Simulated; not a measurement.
**Ge2H2 (triplet): one geometry, many settings at distance Ge1–H3 = 3.513 Å**

What do other methods and options give for Ge2H2 (triplet) at this geometry, and how long do they take?

Program: an electronic-structure code, Gaussian basis. Level of theory: the settings change from run to run. These are calculated values, not measurements.

33 further runs of the same task are left out: 1 for a mislabelled method, 27 that didn't finish, 5 set aside as unsound or not needed.

### 1 The system

The geometry derives from a PBE0/def2-TZVP stationary point (not a proven minimum). One bond is set to the value named and the two fragments are kept rigid. No spin-orbit coupling is included. The filled d shell of Ge may be among the frozen orbitals whatever the setting's name suggests; the logs give the count.

4 atoms, charge 0, spin multiplicity 3.

Atoms are counted from 1 here; the program's logs count them from 0.

Bond lengths: Ge1–Ge2 2.407 Å, Ge2–H4 1.581 Å. Angles: Ge1–Ge2–H4 103.7°.

### 2 CCSDT on ROHF/cc-pVDZ

Contents of in.yaml:

```yaml
crystal:
  periodic: [false, false, false]
  atoms:
    - {symbol: Ge, position_ang: [0.000000, -0.075155, 1.197924]}
    - {symbol: Ge, position_ang: [0.000000, 0.049823, -1.205494]}
    - {symbol: H, position_ang: [0.000000, 3.290746, 2.203847]}
    - {symbol: H, position_ang: [0.000000, -1.465105, -1.658241]}
basis:
  gaussian: {orbitals: cc-pVDZ}
magnetization: {spin_polarized: false, initial_magnetization: 2}
correlation: {method: ccsdt, electrons: outside_noble_gas}
```

Command:

```bash
dft run in.yaml --threads 1 --pin off --events-out ev --progress --plain --max-ram 2393MiB
```

The program printed:

```text
Functional definition: HF
  name "HF"
  cite "Fock, Z. Phys. 61, 126 (1930) doi:10.1007/BF01340294"
  parent pbe
  exchange = exact_x
  correlation = 0
1256 factors; integrals over basis functions are off by at most 1.6e-7 eV
mean field evaluation 1: about -112968.7181 eV, gradient 1.3e1 eV
mean field evaluation 2: about -112968.7363 eV, gradient 1.3e1 eV
mean field evaluation 4: about -112971.7427 eV, gradient 4.8e0 eV
mean field evaluation 8: about -112972.6556 eV, gradient 4.8e0 eV
mean field evaluation 16: about -112973.1650 eV, gradient 4.7e-3 eV
mean field evaluation 32: about -112972.1004 eV, gradient 7.4e0 eV
mean field evaluation 64: about -112968.6232 eV, gradient 1.6e1 eV
mean field evaluation 96: about -112971.4243 eV, gradient 1.0e1 eV
mean field evaluation 128: about -112972.6070 eV, gradient 6.0e-6 eV
mean field evaluation 160: about -112972.6065 eV, gradient 5.9e-2 eV
mean field evaluation 192: about -112969.5196 eV, gradient 1.1e1 eV
mean field evaluation 224: about -112969.9934 eV, gradient 1.9e-3 eV
mean field evaluation 256: about -112967.1061 eV, gradient 5.5e-1 eV
mean field evaluation 288: about -112970.7658 eV, gradient 9.0e0 eV
mean field evaluation 320: about -112973.1093 eV, gradient 1.5e0 eV
mean field evaluation 352: about -112972.6070 eV, gradient 9.9e-3 eV
mean field evaluation 384: about -112970.8609 eV, gradient 5.7e-1 eV
mean field evaluation 416: about -112969.9338 eV, gradient 7.7e-3 eV
mean field evaluation 448: about -112969.9934 eV, gradient 4.1e-2 eV
mean field evaluation 480: about -112969.5557 eV, gradient 5.2e0 eV
mean field evaluation 512: about -112969.4827 eV, gradient 1.0e-1 eV
mean field evaluation 544: about -112969.0627 eV, gradient 2.7e0 eV
mean field evaluation 576: about -112967.0925 eV, gradient 2.4e0 eV
mean field evaluation 608: about -112966.8678 eV, gradient 8.8e-3 eV
mean field evaluation 640: about -112973.1650 eV, gradient 2.3e-2 eV
mean field evaluation 672: about -112969.5173 eV, gradient 5.5e0 eV
mean field evaluation 704: about -112968.3468 eV, gradient 8.7e-1 eV
mean field evaluation 736: about -112970.0917 eV, gradient 5.6e0 eV
mean field evaluation 768: about -112969.7848 eV, gradient 1.4e-2 eV
mean field evaluation 800: about -112972.1200 eV, gradient 4.2e-4 eV
mean field -112973.16504310 eV, -4151.6872393723 hartree, gradient 9.4e-6 eV, S^2 2.000000; 16 other end points of the search recorded, 0 dependent functions left out
mean field evaluation 832: about -112972.2815 eV, gradient 6.8e0 eV
mean field evaluation 864: about -112973.3385 eV, gradient 6.4e-2 eV
mean field evaluation 896: about -112973.1544 eV, gradient 9.1e-1 eV
mean field evaluation 928: about -112973.3392 eV, gradient 3.0e-2 eV
mean field evaluation 960: about -112968.6358 eV, gradient 7.9e0 eV
mean field evaluation 992: about -112970.0860 eV, gradient 4.0e0 eV
mean field evaluation 1024: about -112973.3019 eV, gradient 2.3e-3 eV
mean field evaluation 1056: about -112968.8297 eV, gradient 1.0e1 eV
mean field evaluation 1088: about -112970.9300 eV, gradient 4.9e-5 eV
mean field evaluation 1120: about -112973.2516 eV, gradient 2.5e-1 eV
mean field evaluation 1152: about -112973.2409 eV, gradient 1.8e-2 eV
mean field evaluation 1184: about -112973.2399 eV, gradient 1.3e-1 eV
mean field evaluation 1216: about -112973.3019 eV, gradient 2.8e-6 eV
mean field evaluation 1248: about -112972.7619 eV, gradient 8.7e-1 eV
mean field evaluation 1280: about -112972.5628 eV, gradient 4.4e-1 eV
mean field evaluation 1312: about -112973.1141 eV, gradient 2.6e0 eV
mean field evaluation 1344: about -112973.1579 eV, gradient 1.3e0 eV
mean field evaluation 1376: about -112973.2660 eV, gradient 6.0e-2 eV
determinant -112973.16504310 eV, -4151.6872393723 hartree, with singles and doubles -112977.85111065 eV, -4151.8594491786 hartree
determinant -112972.60699595 eV, -4151.6667315179 hartree, with singles and doubles -112977.67470223 eV, -4151.8529662886 hartree
determinant -112972.12000874 eV, -4151.6488350678 hartree, with singles and doubles -112976.62078356 eV, -4151.8142354920 hartree
determinant -112970.85533532 eV, -4151.6023591771 hartree, with singles and doubles -112976.14010240 eV, -4151.7965707849 hartree
determinant -112969.99342477 eV, -4151.5706845483 hartree, with singles and doubles -112975.19905626 eV, -4151.7619879771 hartree
determinant -112969.95835513 eV, -4151.5693957631 hartree, with singles and doubles -112975.41795614 eV, -4151.7700323996 hartree
determinant -112969.93382933 eV, -4151.5684944565 hartree, with singles and doubles -112974.52732136 eV, -4151.7373021751 hartree
determinant -112969.78476228 eV, -4151.5630163435 hartree, with singles and doubles -112974.69440814 eV, -4151.7434425007 hartree
determinant -112973.16504310 eV, -4151.6872393723 hartree, with singles and doubles -112977.85784877 eV, -4151.8596967997 hartree
determinant -112972.60699595 eV, -4151.6667315179 hartree, with singles and doubles -112977.68037846 eV, -4151.8531748861 hartree
unrestricted determinant -112973.33929401 eV, -4151.6936429752 hartree, S^2 2.6513
28 core orbitals not correlated: weight in the atoms' cores, before any rotation towards them, 1.000 or more for the frozen orbitals, at most 0.000 for the correlated occupied ones
reference -112973.16504310 eV, -4151.6872393723 hartree; 6, 4 occupied and 30, 32 virtual orbitals, 1256 factors
second order -3.66883240 eV of doubles, -0.03828661 eV of singles
cycle   1  -4.33759510 eV  change   -6.3e-1 eV  update   1.0e-1
cycle   2  -4.72235613 eV  change   -3.8e-1 eV  update   5.2e-2
cycle   3  -4.88737108 eV  change   -1.7e-1 eV  update   3.8e-2
cycle   4  -4.90121649 eV  change   -1.4e-2 eV  update   2.3e-2
cycle   5  -4.92292399 eV  change   -2.2e-2 eV  update   1.8e-2
cycle   6  -4.94217189 eV  change   -1.9e-2 eV  update   1.1e-2
cycle   7  -4.94158836 eV  change    5.8e-4 eV  update   6.2e-3
cycle   8  -4.94781813 eV  change   -6.2e-3 eV  update   4.5e-3
cycle   9  -4.95031076 eV  change   -2.5e-3 eV  update   3.2e-3
cycle  10  -4.94765811 eV  change    2.7e-3 eV  update   2.5e-3
cycle  11  -4.94860259 eV  change   -9.4e-4 eV  update   2.2e-3
cycle  12  -4.95027525 eV  change   -1.7e-3 eV  update   1.9e-3
cycle  13  -4.95171596 eV  change   -1.4e-3 eV  update   1.5e-3
cycle  14  -4.95265805 eV  change   -9.4e-4 eV  update   1.2e-3
cycle  15  -4.95225932 eV  change    4.0e-4 eV  update   1.0e-3
cycle  16  -4.95240050 eV  change   -1.4e-4 eV  update   8.7e-4
cycle  17  -4.95306864 eV  change   -6.7e-4 eV  update   7.5e-4
cycle  18  -4.95364073 eV  change   -5.7e-4 eV  update   5.6e-4
cycle  19  -4.95392061 eV  change   -2.8e-4 eV  update   4.0e-4
cycle  20  -4.95387886 eV  change    4.2e-5 eV  update   2.9e-4
cycle  21  -4.95386228 eV  change    1.7e-5 eV  update   2.1e-4
cycle  22  -4.95394771 eV  change   -8.5e-5 eV  update   1.8e-4
cycle  23  -4.95399941 eV  change   -5.2e-5 eV  update   1.5e-4
cycle  24  -4.95410996 eV  change   -1.1e-4 eV  update   1.3e-4
cycle  25  -4.95408573 eV  change    2.4e-5 eV  update   1.0e-4
cycle  26  -4.95406723 eV  change    1.9e-5 eV  update   6.8e-5
cycle  27  -4.95403986 eV  change    2.7e-5 eV  update   4.5e-5
cycle  28  -4.95404324 eV  change   -3.4e-6 eV  update   3.2e-5
cycle  29  -4.95405205 eV  change   -8.8e-6 eV  update   2.4e-5
cycle  30  -4.95406328 eV  change   -1.1e-5 eV  update   2.0e-5
cycle  31  -4.95407555 eV  change   -1.2e-5 eV  update   1.8e-5
cycle  32  -4.95408913 eV  change   -1.4e-5 eV  update   1.5e-5
cycle  33  -4.95409962 eV  change   -1.0e-5 eV  update   1.3e-5
cycle  34  -4.95410937 eV  change   -9.7e-6 eV  update   1.2e-5
cycle  35  -4.95411534 eV  change   -6.0e-6 eV  update   9.8e-6
cycle  36  -4.95411714 eV  change   -1.8e-6 eV  update   7.6e-6
cycle  37  -4.95411770 eV  change   -5.6e-7 eV  update   5.8e-6
cycle  38  -4.95411824 eV  change   -5.4e-7 eV  update   4.7e-6
cycle  39  -4.95411821 eV  change    3.3e-8 eV  update   3.9e-6
cycle  40  -4.95411753 eV  change    6.7e-7 eV  update   3.4e-6
cycle  41  -4.95411708 eV  change    4.6e-7 eV  update   3.0e-6
cycle  42  -4.95411668 eV  change    3.9e-7 eV  update   2.6e-6
cycle  43  -4.95411741 eV  change   -7.3e-7 eV  update   2.2e-6
cycle  44  -4.95411871 eV  change   -1.3e-6 eV  update   1.6e-6
cycle  45  -4.95411964 eV  change   -9.3e-7 eV  update   1.1e-6
cycle  46  -4.95412022 eV  change   -5.9e-7 eV  update   6.6e-7
cycle  47  -4.95412034 eV  change   -1.2e-7 eV  update   4.3e-7
Total energy: -112978.11916344 eV, -4151.8692999368 hartree
```

Wall time 1.8 min (1 thread of Intel Xeon Platinum 8259CL at 2.50GHz, shared host).

From the report: correlation -4.9541 eV; T1 0.063; largest double amplitude 0.12.

### 3 CCSD/6-31G

Changes to in.yaml since step 2:

```diff
@@ -8,4 +8,5 @@
 basis:
-  gaussian: {orbitals: cc-pVDZ}
-magnetization: {spin_polarized: false, initial_magnetization: 2}
-correlation: {method: ccsdt, electrons: outside_noble_gas}
+  gaussian: {orbitals: 6-31G, point_charges: [{charge: 0.50, position_ang: [3.966, -0.199, -0.163]}]}
+magnetization: {spin_polarized: true, initial_magnetization: 2}
+hamiltonian: {xc: {name: PBE0}}
+correlation: {method: ccsd, electrons: outside_noble_gas}
```

The command is unchanged.

The program printed:

```text
Functional definition: PBE0
  name "PBE0"
  cite "Adamo & Barone, J. Chem. Phys. 110, 6158 (1999) doi:10.1063/1.478522"
  cite "Perdew, Burke & Ernzerhof, Phys. Rev. Lett. 77, 3865 (1996) doi:10.1103/PhysRevLett.77.3865"
  parent pbe
  parameter a = 0.25
  parameter kappa = 0.804
  parameter beta = 0.06672455060314922
  exchange = (1 - a)*pbe_x(kappa = kappa, mu = beta*pi^2/3) + a*exact_x
  correlation = pbe_c(beta = beta)
568 factors; integrals over basis functions are off by at most 5.2e-4 eV
mean field evaluation 1: about -113029.7174 eV, gradient 7.3e0 eV
mean field evaluation 2: about -113029.7242 eV, gradient 7.3e0 eV
mean field evaluation 4: about -113030.5631 eV, gradient 3.1e0 eV
mean field evaluation 8: about -113030.7215 eV, gradient 1.5e-1 eV
mean field evaluation 16: about -113030.7565 eV, gradient 5.2e-1 eV
mean field evaluation 32: about -113030.7611 eV, gradient 3.7e-2 eV
mean field evaluation 64: about -113030.6917 eV, gradient 1.4e-1 eV
mean field -113030.76115240 eV, -4153.8038573492 hartree, gradient 1.8e-6 eV, S^2 2.033354; 8 other end points of the search recorded, 0 dependent functions left out
28 core orbitals not correlated: weight in the atoms' cores, before any rotation towards them, 0.998 or more for the frozen orbitals, at most 0.001 for the correlated occupied ones
reference -112955.73741670 eV, -4151.0467859149 hartree; 6, 4 occupied and 28, 30 virtual orbitals, 568 factors
second order -2.67581801 eV of doubles, -0.21424732 eV of singles
cycle   1  -3.09048247 eV  change   -2.1e-1 eV  update   9.1e-2
cycle   2  -3.27075075 eV  change   -1.8e-1 eV  update   3.7e-2
cycle   3  -3.34100410 eV  change   -7.0e-2 eV  update   2.5e-2
cycle   4  -3.35053401 eV  change   -9.5e-3 eV  update   1.6e-2
cycle   5  -3.35400170 eV  change   -3.5e-3 eV  update   1.4e-2
cycle   6  -3.35895297 eV  change   -5.0e-3 eV  update   1.2e-2
cycle   7  -3.36859491 eV  change   -9.6e-3 eV  update   1.1e-2
cycle   8  -3.38077688 eV  change   -1.2e-2 eV  update   8.4e-3
cycle   9  -3.38614282 eV  change   -5.4e-3 eV  update   6.0e-3
cycle  10  -3.39305683 eV  change   -6.9e-3 eV  update   3.8e-3
cycle  11  -3.39340144 eV  change   -3.4e-4 eV  update   2.2e-3
cycle  12  -3.39480759 eV  change   -1.4e-3 eV  update   1.5e-3
cycle  13  -3.39470714 eV  change    1.0e-4 eV  update   1.1e-3
cycle  14  -3.39439393 eV  change    3.1e-4 eV  update   7.5e-4
cycle  15  -3.39510083 eV  change   -7.1e-4 eV  update   5.5e-4
cycle  16  -3.39495950 eV  change    1.4e-4 eV  update   4.1e-4
cycle  17  -3.39511137 eV  change   -1.5e-4 eV  update   3.2e-4
cycle  18  -3.39497925 eV  change    1.3e-4 eV  update   2.2e-4
cycle  19  -3.39493698 eV  change    4.2e-5 eV  update   1.5e-4
cycle  20  -3.39496822 eV  change   -3.1e-5 eV  update   9.4e-5
cycle  21  -3.39498907 eV  change   -2.1e-5 eV  update   6.5e-5
cycle  22  -3.39498374 eV  change    5.3e-6 eV  update   4.2e-5
cycle  23  -3.39497445 eV  change    9.3e-6 eV  update   2.3e-5
cycle  24  -3.39497920 eV  change   -4.8e-6 eV  update   1.3e-5
cycle  25  -3.39497874 eV  change    4.6e-7 eV  update   7.4e-6
Total energy: -112959.13239544 eV, -4151.1715490824 hartree
```

Wall time 18 s (1 thread of Intel Xeon Platinum 8259CL at 2.50GHz, shared host).

From the report: ⟨S²⟩ of the determinant 2.033 (pure triplet: 2.00); correlation -3.3950 eV; T1 0.109; largest double amplitude 0.18. The orbitals are Kohn-Sham ones, so correlation energy and T1 don't compare with those on Hartree-Fock orbitals.

### 4 BCCD on UHF/cc-pVDZ

Changes to in.yaml since step 3:

```diff
@@ -8,5 +8,4 @@
 basis:
-  gaussian: {orbitals: 6-31G, point_charges: [{charge: 0.50, position_ang: [3.966, -0.199, -0.163]}]}
+  gaussian: {orbitals: cc-pVDZ}
 magnetization: {spin_polarized: true, initial_magnetization: 2}
-hamiltonian: {xc: {name: PBE0}}
-correlation: {method: ccsd, electrons: outside_noble_gas}
+correlation: {method: bccd, electrons: outside_noble_gas}
```

Same command.

The program printed:

```text
Functional definition: HF
  name "HF"
  cite "Fock, Z. Phys. 61, 126 (1930) doi:10.1007/BF01340294"
  parent pbe
  exchange = exact_x
  correlation = 0
745 factors; integrals over basis functions are off by at most 1.1e-3 eV
mean field evaluation 1: about -112968.8487 eV, gradient 1.0e1 eV
mean field evaluation 2: about -112968.8523 eV, gradient 1.0e1 eV
mean field evaluation 4: about -112971.2561 eV, gradient 3.3e0 eV
mean field evaluation 8: about -112970.8940 eV, gradient 7.8e-1 eV
mean field evaluation 16: about -112973.2670 eV, gradient 7.1e-4 eV
mean field evaluation 32: about -112970.9260 eV, gradient 3.3e-2 eV
mean field evaluation 64: about -112969.0839 eV, gradient 1.4e1 eV
mean field evaluation 96: about -112973.0022 eV, gradient 1.8e-2 eV
mean field evaluation 128: about -112973.0014 eV, gradient 2.0e-1 eV
mean field evaluation 160: about -112973.3389 eV, gradient 5.9e-2 eV
mean field evaluation 192: about -112973.3390 eV, gradient 7.4e-2 eV
mean field evaluation 224: about -112972.4020 eV, gradient 2.0e0 eV
mean field evaluation 256: about -112973.3015 eV, gradient 1.2e-1 eV
mean field evaluation 288: about -112973.1859 eV, gradient 3.5e-1 eV
mean field evaluation 320: about -112973.2401 eV, gradient 2.3e-2 eV
mean field evaluation 352: about -112973.2611 eV, gradient 2.3e-1 eV
mean field evaluation 384: about -112973.0352 eV, gradient 4.0e-1 eV
mean field evaluation 416: about -112972.9925 eV, gradient 6.1e-1 eV
mean field evaluation 448: about -112971.8894 eV, gradient 5.3e0 eV
mean field evaluation 480: about -112973.2215 eV, gradient 1.0e-1 eV
mean field evaluation 512: about -112973.2408 eV, gradient 5.8e-2 eV
mean field evaluation 544: about -112973.2054 eV, gradient 5.2e-1 eV
mean field evaluation 576: about -112973.2401 eV, gradient 3.0e-2 eV
mean field evaluation 608: about -112973.2423 eV, gradient 7.3e-2 eV
mean field evaluation 640: about -112972.2531 eV, gradient 3.0e-4 eV
mean field evaluation 672: about -112972.8561 eV, gradient 5.4e-1 eV
mean field evaluation 704: about -112972.9567 eV, gradient 4.4e-1 eV
mean field evaluation 736: about -112973.2097 eV, gradient 3.6e-1 eV
mean field evaluation 768: about -112973.2408 eV, gradient 3.9e-2 eV
mean field evaluation 800: about -112973.2191 eV, gradient 1.7e-1 eV
mean field evaluation 832: about -112972.7815 eV, gradient 3.9e-2 eV
mean field -112973.33918473 eV, -4151.6936389593 hartree, gradient 5.6e-6 eV, S^2 2.651287; 26 other end points of the search recorded, 0 dependent functions left out
determinant -112973.33918473 eV, -4151.6936389593 hartree, with singles and doubles -112977.73206893 eV, -4151.8550744760 hartree
determinant -112973.30174507 eV, -4151.6922630769 hartree, with singles and doubles -112977.78056647 eV, -4151.8568567276 hartree
determinant -112973.26612038 eV, -4151.6909538938 hartree, with singles and doubles -112977.82354282 eV, -4151.8584360794 hartree
determinant -112973.24023814 eV, -4151.6900027392 hartree, with singles and doubles -112977.52356721 eV, -4151.8474121792 hartree
determinant -112973.18831546 eV, -4151.6880946156 hartree, with singles and doubles -112977.62203267 eV, -4151.8510307181 hartree
determinant -112973.00219874 eV, -4151.6812549524 hartree, with singles and doubles -112977.62982124 eV, -4151.8513169425 hartree
determinant -112972.94141798 eV, -4151.6790213006 hartree, with singles and doubles -112976.96364678 eV, -4151.8268354829 hartree
determinant -112972.78748353 eV, -4151.6733643140 hartree, with singles and doubles -112976.97084857 eV, -4151.8271001438 hartree
determinant -112972.25314855 eV, -4151.6537278658 hartree, with singles and doubles -112976.51148528 eV, -4151.8102188540 hartree
determinant -112970.92984665 eV, -4151.6050974179 hartree, with singles and doubles -112977.01905824 eV, -4151.8288718164 hartree
determinant -112973.33918473 eV, -4151.6936389593 hartree, with singles and doubles -112977.81117280 eV, -4151.8579814894 hartree
determinant -112973.30174507 eV, -4151.6922630769 hartree, with singles and doubles -112977.83275606 eV, -4151.8587746596 hartree
determinant -112973.26612038 eV, -4151.6909538938 hartree, with singles and doubles -112977.85259192 eV, -4151.8595036143 hartree
determinant -112973.24023814 eV, -4151.6900027392 hartree, with singles and doubles -112977.53200919 eV, -4151.8477224162 hartree
determinant -112973.18831546 eV, -4151.6880946156 hartree, with singles and doubles -112977.65388682 eV, -4151.8522013362 hartree
determinant -112973.00219874 eV, -4151.6812549524 hartree, with singles and doubles -112977.66017783 eV, -4151.8524325267 hartree
28 core orbitals not correlated: weight in the atoms' cores, before any rotation towards them, 1.000 or more for the frozen orbitals, at most 0.000 for the correlated occupied ones
reference -112973.26612038 eV, -4151.6909538938 hartree; 6, 4 occupied and 30, 32 virtual orbitals, 745 factors
second order -3.52064663 eV of doubles, -0.00000000 eV of singles
cycle   1  -4.59430771 eV  change   -7.8e-3 eV  update   3.3e-2
cycle   2  -4.58363503 eV  change    1.1e-2 eV  update   1.1e-2
cycle   3  -4.57180445 eV  change    1.2e-2 eV  update   7.2e-3
cycle   4  -4.56850008 eV  change    3.3e-3 eV  update   5.0e-3
cycle   5  -4.56947474 eV  change   -9.7e-4 eV  update   3.9e-3
cycle   6  -4.57025484 eV  change   -7.8e-4 eV  update   3.3e-3
cycle   7  -4.57058014 eV  change   -3.3e-4 eV  update   2.7e-3
cycle   8  -4.57004219 eV  change    5.4e-4 eV  update   2.0e-3
cycle   9  -4.56929933 eV  change    7.4e-4 eV  update   1.4e-3
cycle  10  -4.56965673 eV  change   -3.6e-4 eV  update   8.2e-4
cycle  11  -4.56971482 eV  change   -5.8e-5 eV  update   5.0e-4
cycle  12  -4.56957774 eV  change    1.4e-4 eV  update   2.9e-4
cycle  13  -4.56970589 eV  change   -1.3e-4 eV  update   1.7e-4
cycle  14  -4.56987722 eV  change   -1.7e-4 eV  update   1.1e-4
cycle  15  -4.56973966 eV  change    1.4e-4 eV  update   6.5e-5
cycle  16  -4.56974789 eV  change   -8.2e-6 eV  update   4.4e-5
cycle  17  -4.56976394 eV  change   -1.6e-5 eV  update   2.9e-5
cycle  18  -4.56976586 eV  change   -1.9e-6 eV  update   2.3e-5
cycle  19  -4.56976614 eV  change   -2.8e-7 eV  update   1.8e-5
cycle  20  -4.56975638 eV  change    9.8e-6 eV  update   1.3e-5
cycle  21  -4.56975341 eV  change    3.0e-6 eV  update   8.2e-6
Total energy: -112977.83587379 eV, -4151.8588892340 hartree
```

It took 2 min on 1 thread of Intel Xeon Platinum 8259CL at 2.50GHz, shared host.

From the report: ⟨S²⟩ of the determinant 2.372 (pure triplet: 2.00); correlation -4.5698 eV; largest double amplitude 0.09.

[end of part 1 of 2]
